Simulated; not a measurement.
**KF (Carobbiite): under pressure**

The task, for KF (Carobbiite): put it under pressure.

Computed with an electronic-structure code (DFT PBEsol, scalar-relativistic, plane waves, PAW, unless a step's input says otherwise).

2 further runs of the same task are left out: 2 set aside as unsound or not needed.

### 1 The structure to begin with

It takes space group Fm-3m (No. 225, cubic). Conventional cell: a = 5.307 Å, b = 5.307 Å, c = 5.307 Å, α = 90.00°, β = 90.00°, γ = 90.00°. Around K (site symmetry m-3m) lie 6 F at 2.65 Å. Around F (site symmetry m-3m) lie 6 K at 2.65 Å.

Structure file:

```xyz
2
Lattice="0.0000 2.6533 2.6533 2.6533 0.0000 2.6533 2.6533 2.6533 0.0000" Properties=species:S:1:pos:R:3 pbc="T T T"
K     0.0000    0.0000    0.0000
F     2.6533    2.6533    2.6533
```

It is the result of an earlier relaxation at this level (volume 18.68 Å³/atom; gap on the mesh: 6.15 eV).

### 2 The cell under 5 GPa

What is minimised here is the enthalpy; the energy can go up as the cell is squeezed.

File input.yaml:

```yaml
crystal:
  lattice:
    - [0.0, 2.6532510615, 2.6532510615]
    - [2.6532510615, 0.0, 2.6532510615]
    - [2.6532510615, 2.6532510615, 0.0]
  atoms:
    - { symbol: K, position: [0.0, 0.0, 0.0] }
    - { symbol: F, position: [0.5, 0.5, 0.5] }
basis:
  ecutwfc: 420
kpoints:
  mp_grid: { grid: [8, 8, 8] }
hamiltonian:
  xc: pbesol
scf:
  occupations: { method: fixed }
output:
  forces: true
  stress: true
  eigenvalues: true
relax:
  adjacent_minimum: "off"
  f_tol: 0.001
  max_steps: 60
  cell: { stress_tol: 0.02, p_target: 5.0 }
```

Command:

```console
dft run input.yaml --threads 1 --pin off --max-ram 2560MiB --backend cpu --events-out ev --progress --plain --runs-dir out
```

What it wrote:

```text
Warning: RAYON_NUM_THREADS=1 ignored (pool sized by the plan → 1); use --threads N
Engine: dft, x86_64-unknown-linux-gnu
Pseudopotentials: kind: paw
Pseudopotential: K, paw, valence charge 9, recommended cutoff 420 eV (normal), K.paw
Pseudopotential: F, paw, valence charge 7, recommended cutoff 420 eV (normal), F.paw
Functional definition: PBEsol
  exchange = pbesol_x
  correlation = pbesol_c
Crystal: 2 atoms, lattice volume = 37.356 Å³
Basis set: ecut = 420 eV, 725 PW (Γ), exchange–correlation on 54×54×54 points (8 copies of the dense FFT grid, shifted against one another)
Bands: 12, of which v1, the nominal top of the filled ones, is band 8 counted from 1 (7 counted from 0)
Symmetry: 48 space group operations
Space group: Fm-3m (ITA 225), of the structure as read, at distance tolerance 3.3e-5 Å
k-points: 29 of 512
Non-local potential: K, projectors of the file, l = 0: 3, l = 1: 2, l = 2: 2
Non-local potential: F, projectors of the file, l = 0: 2, l = 1: 2, l = 2: 1
PAW form: soft (Blöchl's): semilocal exchange-correlation on the pseudo side does not see the compensation charge
PAW frozen core: K, regenerated for the run's functional, and the local potential with it (the file was generated under x = pbe(κ = 0.804, μ = 0.2195149727645171), c = pbe(β = 0.06672455060314922))
PAW frozen core: F, regenerated for the run's functional, and the local potential with it (the file was generated under x = pbe(κ = 0.804, μ = 0.2195149727645171), c = pbe(β = 0.06672455060314922))
PAW one-centre angular grid: K, 110 points (default); XC on 64 Gauss nodes
PAW one-centre angular grid: F, 110 points (default); XC on 64 Gauss nodes
Initial density: superposition of atomic densities (neutral atoms: chi_scale 0, normalization atom), corrected by the library's trained network
Initial wavefunctions: pseudopotential atomic-orbital guess
Functional: x = pbesol(κ = 0.804, μ = 0.12345679012345678), c = pbesol(β = 0.046)
SCF iter   1: F=—  HF=-2319.113683 eV  |F-HF|=—  |Δ(HF+E_count)|=         —  Δρ=9.95e-3  dr2=2.42e-2  ethr=1.77e-3  ⟨swp⟩=4.3  Hψ=1877  notcnv=0  defer=47
preconditioner: auto → none  [insulator: Δε(μ)=5.988 eV  Ē_g=17.463 eV  n_scr=14 (ndim 8)  ℏωp=22.7 eV  f_vac=0.119  ε∞_Penn≈2.7]
SCF iter   2: F=—  HF=-2319.107417 eV  |F-HF|=—  |Δ(HF+E_count)|=   6.27e-3  Δρ=5.32e-3  dr2=6.29e-3  ethr=1.52e-4  ⟨swp⟩=2.0  Hψ=843  notcnv=0  defer=56
SCF iter   3: F=—  HF=-2319.105651 eV  |F-HF|=—  |Δ(HF+E_count)|=   1.77e-3  Δρ=8.02e-4  dr2=1.49e-4  ethr=3.93e-5  ⟨swp⟩=2.0  Hψ=583  notcnv=0  defer=56
SCF iter   4: F=—  HF=-2319.105658 eV  |F-HF|=—  |Δ(HF+E_count)|=   7.39e-6  Δρ=2.42e-4  dr2=6.42e-6  ethr=9.34e-7  ⟨swp⟩=3.0  Hψ=629  notcnv=0  defer=56
SCF iter   5: F=—  HF=-2319.105663 eV  |F-HF|=—  |Δ(HF+E_count)|=   4.94e-6  Δρ=5.11e-5  dr2=7.27e-7  ethr=4.01e-8  ⟨swp⟩=2.0  Hψ=598  notcnv=0  defer=3
SCF iter   6: F=-2319.105663 eV  HF=-2319.105663 eV  |F-HF|=9.89e-9  |Δ(HF+E_count)|=   1.40e-7  Δρ=5.12e-6  dr2=8.17e-9  ethr=6.25e-10  ⟨swp⟩=5.9  Hψ=1850  notcnv=0
SCF 1 converged in 6 iterations: F = -2319.105663 eV  dr2 = 8.17e-9
relax step   1: F+E_penalty+E_count = -2319.10566337 eV  Δ(F+E_penalty+E_count) = +0.000e0 eV  max|allowed force component| = 2.252e-29 eV/Å  Δτ_max = 0.0000 Å  P = -0.002 GPa  Ω = 37.356 Å³  (6 SCF iters, dr2 threshold 1.00e-7 eV, accepted)
Crystal: 2 atoms, lattice volume = 32.329 Å³
Basis set: ecut = 420 eV, 609 PW (Γ), exchange–correlation on 54×54×54 points (8 copies of the dense FFT grid, shifted against one another)
Initial density: handed on by an earlier stage of this run
Initial wavefunctions: those handed on with the density
iter 1 solved again at ethr=3.27e-4 eV; its pass at ethr=3.10e-3 eV (dr2=5.23e-2 eV) is discarded
SCF iter   1: F=—  HF=-2319.033866 eV  |F-HF|=—  |Δ(HF+E_count)|=         —  Δρ=1.16e-2  dr2=5.22e-2  ethr=3.27e-4  ⟨swp⟩=1.0  Hψ=2303  notcnv=0  defer=15
preconditioner: auto → none  [insulator: Δε(μ)=6.603 eV  Ē_g=20.304 eV  n_scr=8 (ndim 8)  ℏωp=26.1 eV  f_vac=0.057  ε∞_Penn≈2.7]
SCF iter   2: F=—  HF=-2319.021608 eV  |F-HF|=—  |Δ(HF+E_count)|=   1.23e-2  Δρ=1.10e-2  dr2=1.77e-2  ethr=3.26e-4  ⟨swp⟩=2.0  Hψ=612  notcnv=0  defer=55
SCF iter   3: F=—  HF=-2319.017048 eV  |F-HF|=—  |Δ(HF+E_count)|=   4.56e-3  Δρ=2.44e-3  dr2=8.58e-4  ethr=1.11e-4  ⟨swp⟩=2.0  Hψ=515  notcnv=0  defer=54
SCF iter   4: F=—  HF=-2319.017032 eV  |F-HF|=—  |Δ(HF+E_count)|=   1.63e-5  Δρ=4.42e-4  dr2=2.39e-5  ethr=5.36e-6  ⟨swp⟩=2.9  Hψ=630  notcnv=0  defer=56
SCF iter   5: F=—  HF=-2319.017061 eV  |F-HF|=—  |Δ(HF+E_count)|=   2.96e-5  Δρ=5.92e-5  dr2=9.47e-7  ethr=1.49e-7  ⟨swp⟩=2.1  Hψ=591  notcnv=0  defer=20
SCF iter   6: F=-2319.017064 eV  HF=-2319.017064 eV  |F-HF|=4.50e-9  |Δ(HF+E_count)|=   2.19e-6  Δρ=4.93e-6  dr2=7.00e-9  ethr=1.25e-9  ⟨swp⟩=6.1  Hψ=1908  notcnv=0
SCF 2 converged in 6 iterations: F = -2319.017064 eV  dr2 = 7.00e-9
relax step   2: F+E_penalty+E_count = -2319.01706360 eV  Δ(F+E_penalty+E_count) = +8.860e-2 eV  max|allowed force component| = 8.234e-30 eV/Å  Δτ_max = 0.0000 Å  P = +7.246 GPa  Ω = 32.329 Å³  energy of the carried Pulay correction = +1.167e-2 eV  (6 SCF iters, dr2 threshold 2.00e-7 eV, accepted)
Crystal: 2 atoms, lattice volume = 33.735 Å³
Basis set: ecut = 420 eV, 645 PW (Γ), exchange–correlation on 54×54×54 points (8 copies of the dense FFT grid, shifted against one another)
iter 1 solved again at ethr=2.73e-5 eV; its pass at ethr=3.10e-3 eV (dr2=4.36e-3 eV) is discarded
SCF iter   1: F=—  HF=-2319.066954 eV  |F-HF|=—  |Δ(HF+E_count)|=         —  Δρ=3.17e-3  dr2=4.39e-3  ethr=2.73e-5  ⟨swp⟩=1.4  Hψ=2207  notcnv=0  defer=22
preconditioner: auto → none  [insulator: Δε(μ)=6.816 eV  Ē_g=20.314 eV  n_scr=8 (ndim 8)  ℏωp=25.6 eV  f_vac=0.087  ε∞_Penn≈2.6]
SCF iter   2: F=—  HF=-2319.065858 eV  |F-HF|=—  |Δ(HF+E_count)|=   1.10e-3  Δρ=3.12e-3  dr2=1.46e-3  ethr=2.73e-5  ⟨swp⟩=2.0  Hψ=611  notcnv=0  defer=56
SCF iter   3: F=—  HF=-2319.065506 eV  |F-HF|=—  |Δ(HF+E_count)|=   3.52e-4  Δρ=6.80e-4  dr2=8.50e-5  ethr=9.12e-6  ⟨swp⟩=2.0  Hψ=552  notcnv=0  defer=50
SCF iter   4: F=—  HF=-2319.065501 eV  |F-HF|=—  |Δ(HF+E_count)|=   4.13e-6  Δρ=1.54e-4  dr2=3.24e-6  ethr=5.31e-7  ⟨swp⟩=2.9  Hψ=620  notcnv=0  defer=10
SCF iter   5: F=-2319.065505 eV  HF=-2319.065505 eV  |F-HF|=2.71e-7  |Δ(HF+E_count)|=   3.76e-6  Δρ=1.99e-5  dr2=1.10e-7  ethr=1.25e-9  ⟨swp⟩=5.1  Hψ=1979  notcnv=0
SCF 3 converged in 5 iterations: F = -2319.065505 eV  dr2 = 1.10e-7
relax step   3: F+E_penalty+E_count = -2319.06550549 eV  Δ(F+E_penalty+E_count) = -4.844e-2 eV  max|allowed force component| = 1.735e-29 eV/Å  Δτ_max = 0.0000 Å  P = +4.667 GPa  Ω = 33.735 Å³  energy of the carried Pulay correction = +8.238e-3 eV  (5 SCF iters, dr2 threshold 2.00e-7 eV, accepted)
[... 8 lines left out ...]
relax step   4: F+E_penalty+E_count = -2319.06028048 eV  Δ(F+E_penalty+E_count) = +5.225e-3 eV  max|allowed force component| = 8.152e-29 eV/Å  Δτ_max = 0.0000 Å  P = +4.980 GPa  Ω = 33.546 Å³  energy of the carried Pulay correction = +8.690e-3 eV  (4 SCF iters, dr2 threshold 2.00e-7 eV, accepted)
[... 11 lines left out ...]
relax step   5: F+E_penalty+E_count = -2319.05599087 eV  Δ(F+E_penalty+E_count) = +4.290e-3 eV  max|allowed force component| = 4.819e-29 eV/Å  Δτ_max = 0.0000 Å  P = +4.661 GPa  Ω = 33.546 Å³  stress off target by 3.39e-1 GPa  SCF on the basis re-selected at this cell (its energy is not comparable with the rows above)  (6 SCF iters)
[... 9 lines left out ...]
relax step   6: F+E_penalty+E_count = -2319.05066014 eV  Δ(F+E_penalty+E_count) = +5.331e-3 eV  max|allowed force component| = 4.595e-29 eV/Å  Δτ_max = 0.0000 Å  P = +4.998 GPa  Ω = 33.355 Å³  energy of the carried Pulay correction = +4.466e-4 eV  (4 SCF iters, dr2 threshold 2.00e-7 eV, accepted)
[... 10 lines left out ...]
relax step   7: F+E_penalty+E_count = -2319.05013343 eV  Δ(F+E_penalty+E_count) = +5.267e-4 eV  max|allowed force component| = 3.813e-29 eV/Å  Δτ_max = 0.0000 Å  P = +4.980 GPa  Ω = 33.355 Å³  stress off target by 2.04e-2 GPa  SCF on the basis re-selected at this cell (its energy is not comparable with the rows above)  (6 SCF iters)
[... 9 lines left out ...]
relax step   8: F+E_penalty+E_count = -2319.04980149 eV  Δ(F+E_penalty+E_count) = +3.319e-4 eV  max|allowed force component| = 5.093e-29 eV/Å  Δτ_max = 0.0000 Å  P = +5.000 GPa  Ω = 33.343 Å³  energy of the carried Pulay correction = +2.761e-5 eV  (4 SCF iters, dr2 threshold 1.05e-9 eV, accepted)
iter 1 solved again at ethr=1.75e-6 eV; its pass at ethr=3.10e-3 eV (dr2=2.80e-4 eV) is discarded
SCF iter   1: F=—  HF=-2319.049818 eV  |F-HF|=—  |Δ(HF+E_count)|=         —  Δρ=3.84e-6  dr2=2.50e-9  ethr=1.75e-6  ⟨swp⟩=2.2  Hψ=2706  notcnv=0  defer=54
eigensolver tolerance schedule: the retry pair's looser diagonalisation over-reported the residual by 111846.12 of it (diagonalisation noise at an unbounded share of the residual, at the tolerance the schedule requests for it); recorded, not acted on — ethr = c·dr2/N_el stays at c = 1.0e-1
preconditioner: auto → none  [insulator: Δε(μ)=6.775 eV  Ē_g=20.318 eV  n_scr=8 (ndim 8)  ℏωp=25.7 eV  f_vac=0.083  ε∞_Penn≈2.6]
SCF iter   2: F=—  HF=-2319.049801 eV  |F-HF|=—  |Δ(HF+E_count)|=   1.62e-5  Δρ=4.36e-6  dr2=4.40e-9  ethr=1.56e-11  ⟨swp⟩=3.2  Hψ=733  notcnv=0  defer=19
SCF iter   3: F=—  HF=-2319.049801 eV  |F-HF|=—  |Δ(HF+E_count)|=   1.08e-9  Δρ=1.29e-6  dr2=3.96e-10  ethr=1.56e-11  ⟨swp⟩=2.0  Hψ=434  notcnv=0  defer=19
SCF iter   4: F=—  HF=-2319.049801 eV  |F-HF|=—  |Δ(HF+E_count)|=  6.64e-11  Δρ=1.01e-6  dr2=2.33e-10  ethr=2.47e-12  ⟨swp⟩=2.0  Hψ=551  notcnv=0  defer=19
SCF iter   5: F=—  HF=-2319.049801 eV  |F-HF|=—  |Δ(HF+E_count)|=  4.09e-11  Δρ=5.21e-7  dr2=6.07e-11  ethr=1.46e-12  ⟨swp⟩=1.2  Hψ=364  notcnv=0  defer=19
SCF iter   6: F=—  HF=-2319.049801 eV  |F-HF|=—  |Δ(HF+E_count)|=  1.05e-11  Δρ=2.02e-7  dr2=8.67e-12  ethr=1.00e-12  ⟨swp⟩=1.0  Hψ=348  notcnv=0  defer=19
SCF iter   7: F=-2319.049801 eV  HF=-2319.049801 eV  |F-HF|=9.09e-13  |Δ(HF+E_count)|=    0.00e0  Δρ=6.60e-8  dr2=8.90e-13  ethr=1.00e-12  ⟨swp⟩=7.3  Hψ=1996  notcnv=0
SCF 9 converged in 7 iterations: F = -2319.049801 eV  dr2 = 8.90e-13
relax step   9: F+E_penalty+E_count = -2319.04980149 eV  Δ(F+E_penalty+E_count) = -9.186e-11 eV  max|allowed force component| = 2.728e-29 eV/Å  Δτ_max = 0.0000 Å  P = +4.999 GPa  Ω = 33.343 Å³  stress off target by 6.47e-4 GPa  SCF on the basis re-selected at this cell (its energy is not comparable with the rows above)  (7 SCF iters)
basis re-selected at this cell: Δ(F+E_penalty+E_count) = -9.186e-11 eV, ΔP = -0.000 GPa vs the last step (what re-selecting the basis moved, of the pressure what is left beyond the Pulay correction that the steps carried, after the strain that the cell walked since its last selection, with what the two solves' SCF thresholds leave and, on support functions, any second-order correction that the steps lacked; it is no measure of the basis error at this ecutwfc). This SCF's stress stands 6.47e-4 GPa from its target on what of the cell is left free (relax.cell.stress_tol is 2.00e-2 GPa) and its largest allowed force component is 2.73e-29 eV/Å (relax.f_tol is 1.00e-3 eV/Å): within both
SCF converged after 7 iterations
Free energy (F): -2319.049801 eV
Harris-Foulkes:  -2319.049801 eV  (|F-HF|=9.09e-13)
Internal energy: -2319.049801 eV  (E = F + TS)
E sigma→0 (E₀):  -2319.049801 eV
Fermi energy:    2.366318 eV
--- Per-component energies (eV) ---
  E_band       = -106.969423
  E_kinetic    = 463.098443
  E_local      = -1039.118959  (includes V_loc(G=0)·N_el)
  E_nonlocal   = 87.444201
  E_hartree    = 372.130507
  E_xc         = -213.845736
  E_vxc        = -267.399196  (∫ρ·V_xc dr)
  E_paw        = -955.505545  (= ΣΔE_a)
  E_vpaw       = -95.256913  (= ΣTr[D̂ρ^β])
  E_aug_tail   = 0.002012  (compensation charges beyond the density's cutoff)
  E_ewald      = -1033.405052
  E_core_change = 0.150328  (= ΣΔE_core)
  E_smearing   = -0.000000  (= −TS)
  E_closure    = 0.000000  (closes the sum)
  Σ components = -2319.049801   (vs F -2319.049801, Δ=0.00e0)
--- Forces (eV/Å), atoms counted from 1 ---
  atom   1  K     -0.00000000    -0.00000000     0.00000000
  atom   2  F      0.00000000     0.00000000    -0.00000000
  max |Σ_I F_I| component: 5.27e-29 eV/Å
--- Stress (GPa, compression-positive) ---
        4.999353      -0.000000      -0.000000
       -0.000000       4.999353      -0.000000
       -0.000000      -0.000000       4.999353
  P = ⅓ Tr σ = 4.9994 GPa (49.994 kbar)
--- Band table (eV; the first three rows and the last of 29) ---
  k-point 0: bands = ["-23.2543", "-16.2271", "-6.4368", "-6.4368", "-6.4368", "2.3663", "2.3663", "2.3663", "9.1414", "13.3378", "13.3378", "13.3378"]
  k-point 1: bands = ["-23.2279", "-16.2550", "-6.4909", "-6.4433", "-6.4433", "2.1919", "2.2911", "2.2911", "9.6305", "13.0711", "13.5787", "13.5787"]
  k-point 2: bands = ["-23.1631", "-16.3235", "-6.6201", "-6.4588", "-6.4588", "1.8253", "2.1144", "2.1144", "10.8012", "12.7710", "14.1847", "14.1847"]
  k-point 28: bands = ["-23.0262", "-16.3460", "-7.0468", "-7.0468", "-6.5415", "1.8342", "2.2670", "2.2670", "12.4313", "12.4313", "14.2715", "16.6260"]
--- Relaxed structure (6 steps of the walk, 6 accepted, 3 SCFs on fresh bases) ---
  F+E_penalty+E_count = -2319.04980149 eV   max|allowed force component| = 2.728e-29 eV/Å   (the final SCF, on the basis selected at the relaxed cell)
  cell:  # Å, volume = 33.3432 Å³
    - [-1.23399838281976e-35, 2.554616203506252, 2.5546162035062516]
    - [2.5546162035062516, -1.5668272704293654e-33, 2.5546162035062516]
    - [2.5546162035062516, 2.554616203506252, -7.384308688297905e-34]
  atoms:
    - { symbol: K, position: [-4.2342737576833033e-35, 4.5367218832322545e-35, 5.444066259875395e-35] }
    - { symbol: F, position: [0.49999999999999994, 0.5, 0.5] }
```

It took 8.6 s on 1 thread of Intel Xeon Platinum 8259CL at 2.50GHz (Skylake/Cascade Lake), shared host; peak memory 0.32 GiB.

Step by step:

```csv
step,energy from step 1 (eV/cell),largest force component (eV/Å),pressure (GPa),volume (Å³)
1,0.0000,0.0000,0.00,37.36
2,0.0886,0.0000,7.25,32.33
3,0.0402,0.0000,4.67,33.74
4,0.0454,0.0000,4.98,33.55
5,0.0497,0.0000,4.66,33.55
6,0.0550,0.0000,5.00,33.35
7,0.0555,0.0000,4.98,33.35
8,0.0559,0.0000,5.00,33.34
9,0.0559,0.0000,5.00,33.34
```

Step 1 is the start. Steps 5, 7, 9 each repeat the geometry before them on a plane-wave basis chosen anew, so the energy can jump there without any move.

Lengths and angles in the start's conventional setting:

«Before» is this run's own start.

|  | before | after | change |
| --- | --- | --- | --- |
| a (Å) | 5.307 | 5.109 | -3.7 % |
| b (Å) | 5.307 | 5.109 | -3.7 % |
| c (Å) | 5.307 | 5.109 | -3.7 % |
| volume (Å³/atom) | 18.68 | 16.67 | -10.7 % |
| shortest distance (Å) | 2.653 | 2.555 | -3.7 % |
| space group (0.01 Å) | Fm-3m | Fm-3m | same |

Forces and stress were held to the start's 48 operations: a distortion of lower symmetry was not tested.

(Continued in part 2 of 4.)
